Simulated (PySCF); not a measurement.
**What single edits do to a PySCF run on FrF**

A base run and a few variants of its settings.

Computed with PySCF 2.14.0. Level: method and basis as typed in the scripts.

2 further runs of the same task are left out: 1 for a known fault of the program, 1 that didn't finish.

**1. Where the work starts**

FrF: 2 atoms, charge 0, spin multiplicity 1.

Bond lengths: Fr1–F2 2.623 Å.

**2. Base script**

Input file input.py:

```python
from pyscf import gto, dft

mol = gto.M(
    atom='Fr 0 0 0; F 0 0 2.623',
    basis='jorge-dzp-dkh',
    charge=0,
    spin=0,
    verbose=4,
)
mf = dft.UKS(mol, xc='m062x')
mf = mf.sfx2c1e()
mf.kernel()
mf.dip_moment()
print('orbital energies (hartree):', [e[max(0, n-3):n+3].round(4) for e, n in zip(mf.mo_energy, mol.nelec)])
```

On the command line:

```sh
OMP_NUM_THREADS=1 python input.py
```

The log of this run is left out.

Base result: E(SCF) = -24351.763929 Eh, 10 cycles, μ = 9.46 D.

The bond length is a typed value, not an optimised one.

**3. Spin-free X2C off**

Variant 1 changes spin-free X2C: on → off.

input.py, as its differences from that of step 2:

```diff
@@ -10,3 +10,2 @@
 mf = dft.UKS(mol, xc='m062x')
-mf = mf.sfx2c1e()
 mf.kernel()
```

On the command line:

```sh
OMP_NUM_THREADS=1 python input.py
```

Standard output:

```text
PySCF version 2.14.0

[INPUT] verbose = 4
[INPUT] num. atoms = 2
[INPUT] num. electrons = 96
[INPUT] charge = 0
[INPUT] spin (= nelec alpha-beta = 2S) = 0
[INPUT] symmetry False subgroup None
[INPUT] Mole.unit = angstrom
[INPUT] Symbol           X                Y                Z      unit          X                Y                Z       unit  Magmom
[INPUT]  1 Fr     0.000000000000   0.000000000000   0.000000000000 AA    0.000000000000   0.000000000000   0.000000000000 Bohr   0.0
[INPUT]  2 F      0.000000000000   0.000000000000   2.623000000000 AA    0.000000000000   0.000000000000   4.956751624734 Bohr   0.0

nuclear repulsion = 157.966357663119
number of shells = 28
number of NR pGTOs = 174
number of NR cGTOs = 72
basis = jorge-dzp-dkh
ecp = {}

******** <class 'pyscf.dft.uks.UKS'> ********
method = UKS
initial guess = minao
damping factor = 0
level_shift factor = 0
DIIS = <class 'pyscf.scf.diis.CDIIS'>
diis_start_cycle = 1
diis_space = 8
diis_damp = 0
SCF conv_tol = 1e-09
SCF conv_tol_grad = None
SCF max_cycles = 50
direct_scf = True
direct_scf_tol = 1e-13
number electrons alpha = 48  beta = 48
XC library pyscf.dft.libxc version 7.0.0
    S. Lehtola, C. Steigemann, M. J.T. Oliveira, and M. A.L. Marques.,  SoftwareX 7, 1–5 (2018)
XC functionals = m062x
    Y. Zhao and D. G. Truhlar.,  Theor. Chem. Acc. 120, 215 (2008)
    Y. Zhao and D. G. Truhlar.,  Theor. Chem. Acc. 120, 215 (2008)
radial grids:
    Treutler-Ahlrichs [JCP 102, 346 (1995); DOI:10.1063/1.469408] (M4) radial grids

becke partition: Becke, JCP 88, 2547 (1988); DOI:10.1063/1.454033
pruning grids: <function nwchem_prune>
grids dens level: 3
symmetrized grids: False
atomic radii adjust function: <function treutler_atomic_radii_adjust>
small_rho_cutoff = 0
Set gradient conv threshold to 3.16228e-05
tot grids = 40504
init E= -16336.575287328
[... the frontier-level lines of each cycle are left out ...]
cycle= 1 E= -21895.4455019939  delta_E= -5.56e+03  |g|= 12.5  |ddm|= 16.2
cycle= 2 E= -21894.7611089626  delta_E= 0.684  |g|= 1.77  |ddm|= 4.35
cycle= 3 E= -21894.9625544575  delta_E= -0.201  |g|= 1.54  |ddm|= 2.82
cycle= 4 E= -21895.9023917108  delta_E= -0.94  |g|= 0.113  |ddm|= 1.28
cycle= 5 E= -21895.9075552479  delta_E= -0.00516  |g|= 0.0208  |ddm|= 0.285
cycle= 6 E= -21895.9076768929  delta_E= -0.000122  |g|= 0.00743  |ddm|= 0.0623
cycle= 7 E= -21895.9076960083  delta_E= -1.91e-05  |g|= 0.000597  |ddm|= 0.0113
cycle= 8 E= -21895.9076966588  delta_E= -6.51e-07  |g|= 0.000108  |ddm|= 0.00301
cycle= 9 E= -21895.90769668  delta_E= -2.12e-08  |g|= 2.66e-05  |ddm|= 0.000514
cycle= 10 E= -21895.9076966809  delta_E= -8.69e-10  |g|= 5.41e-06  |ddm|= 9.49e-05
Extra cycle  E= -21895.907696681  delta_E= -4.37e-11  |g|= 4.16e-06  |ddm|= 1.43e-05
converged SCF energy = -21895.907696681  <S^2> = 1.6989077e-11  2S+1 = 1
Dipole moment(X, Y, Z, Debye):  0.00000, -0.00000, -8.94228
orbital energies (hartree): [array([-0.2735, -0.2735, -0.2664, -0.0005,  0.078 ,  0.0781]), array([-0.2735, -0.2735, -0.2664, -0.0005,  0.078 ,  0.0781])]
```

Wall time 12 s (1 thread of Intel Xeon Platinum 8488C, shared host).

The spin-free X2C (off) was meant as a poor choice, so the numbers below may not describe FrF as the base run means it. Result: E(SCF) = -21895.907697 Eh, 10 cycles, μ = 8.94 D.

No relativity is included for the heavy element.

**4. DIIS space 4**

Variant 2 changes DIIS space: default → 4.

input.py, as its differences from that of step 2:

```diff
@@ -11,2 +11,3 @@
 mf = mf.sfx2c1e()
+mf.diis_space = 4
 mf.kernel()
```

On the command line:

```sh
OMP_NUM_THREADS=1 python input.py
```

Standard output:

```text
[... 20 set-up lines left out, the same as in an earlier log ...]
******** <class 'pyscf.x2c.sfx2c1e.sfX2C1eUKS'> ********
method = sfX2C1eUKS
[... 5 set-up lines left out, the same as in an earlier log ...]
diis_space = 4
[... 22 set-up lines left out, the same as in an earlier log ...]
******** <class 'pyscf.x2c.sfx2c1e.SpinFreeX2CHelper'> ********
approx = 1e
xuncontract = 1
[... 2 set-up lines left out, the same as in an earlier log ...]
init E= -24339.9765006726
[... the frontier-level lines of each cycle are left out ...]
cycle= 1 E= -24351.6233357401  delta_E= -11.6  |g|= 0.761  |ddm|= 1.47
cycle= 2 E= -24351.1754835335  delta_E= 0.448  |g|= 1.19  |ddm|= 1.74
cycle= 3 E= -24351.7505580902  delta_E= -0.575  |g|= 0.181  |ddm|= 1.45
cycle= 4 E= -24351.7635337182  delta_E= -0.013  |g|= 0.0181  |ddm|= 0.224
cycle= 5 E= -24351.7638915816  delta_E= -0.000358  |g|= 0.00522  |ddm|= 0.0648
cycle= 6 E= -24351.7639246932  delta_E= -3.31e-05  |g|= 0.00182  |ddm|= 0.0172
cycle= 7 E= -24351.76392882  delta_E= -4.13e-06  |g|= 0.00022  |ddm|= 0.0071
cycle= 8 E= -24351.7639289631  delta_E= -1.43e-07  |g|= 6.63e-05  |ddm|= 0.00126
cycle= 9 E= -24351.763928977  delta_E= -1.39e-08  |g|= 7.79e-06  |ddm|= 0.00057
cycle= 10 E= -24351.7639289771  delta_E= -4e-11  |g|= 2.61e-06  |ddm|= 3.31e-05
Extra cycle  E= -24351.7639289771  delta_E= -7.28e-12  |g|= 1.17e-06  |ddm|= 7.95e-06
converged SCF energy = -24351.7639289771  <S^2> = 1.1851853e-11  2S+1 = 1
Dipole moment(X, Y, Z, Debye): -0.00000, -0.00000, -9.46009
orbital energies (hartree): [array([-0.2534, -0.2534, -0.2519, -0.0196,  0.1355,  0.1355]), array([-0.2534, -0.2534, -0.2519, -0.0196,  0.1355,  0.1355])]
```

Wall time 9.9 s (1 thread of Intel Xeon Platinum 8488C, shared host).

Result: E(SCF) = -24351.763929 Eh (no change), 10 cycles, μ = 9.46 D.

**5. All runs together**

```
                            run  E(SCF) (hartree)  from base (eV)  cycles  gap (eV)  SCF dipole (D)
                           base     -24351.763929               0      10      6.32            9.46
spin-free X2C off (poor choice)     -21895.907697  not comparable      10      7.24            8.94
                   DIIS space 4     -24351.763929          0.0000      10      6.32            9.46
```

Distance from each run's final energy (log10 hartree) by cycle:

```
                            run  cycle 1  cycle 2  cycle 3  cycle 5  cycle 8  cycle 12
                           base     -0.9     -0.2     -1.9     -4.4     -8.6      done
spin-free X2C off (poor choice)     -0.3      0.1      0.0     -3.8     -7.7      done
                   DIIS space 4     -0.9     -0.2     -1.9     -4.4     -7.9      done
```

No change of the SCF energy comes from DIIS space 4. Rows marked «poor choice» come from settings spoiled on purpose.
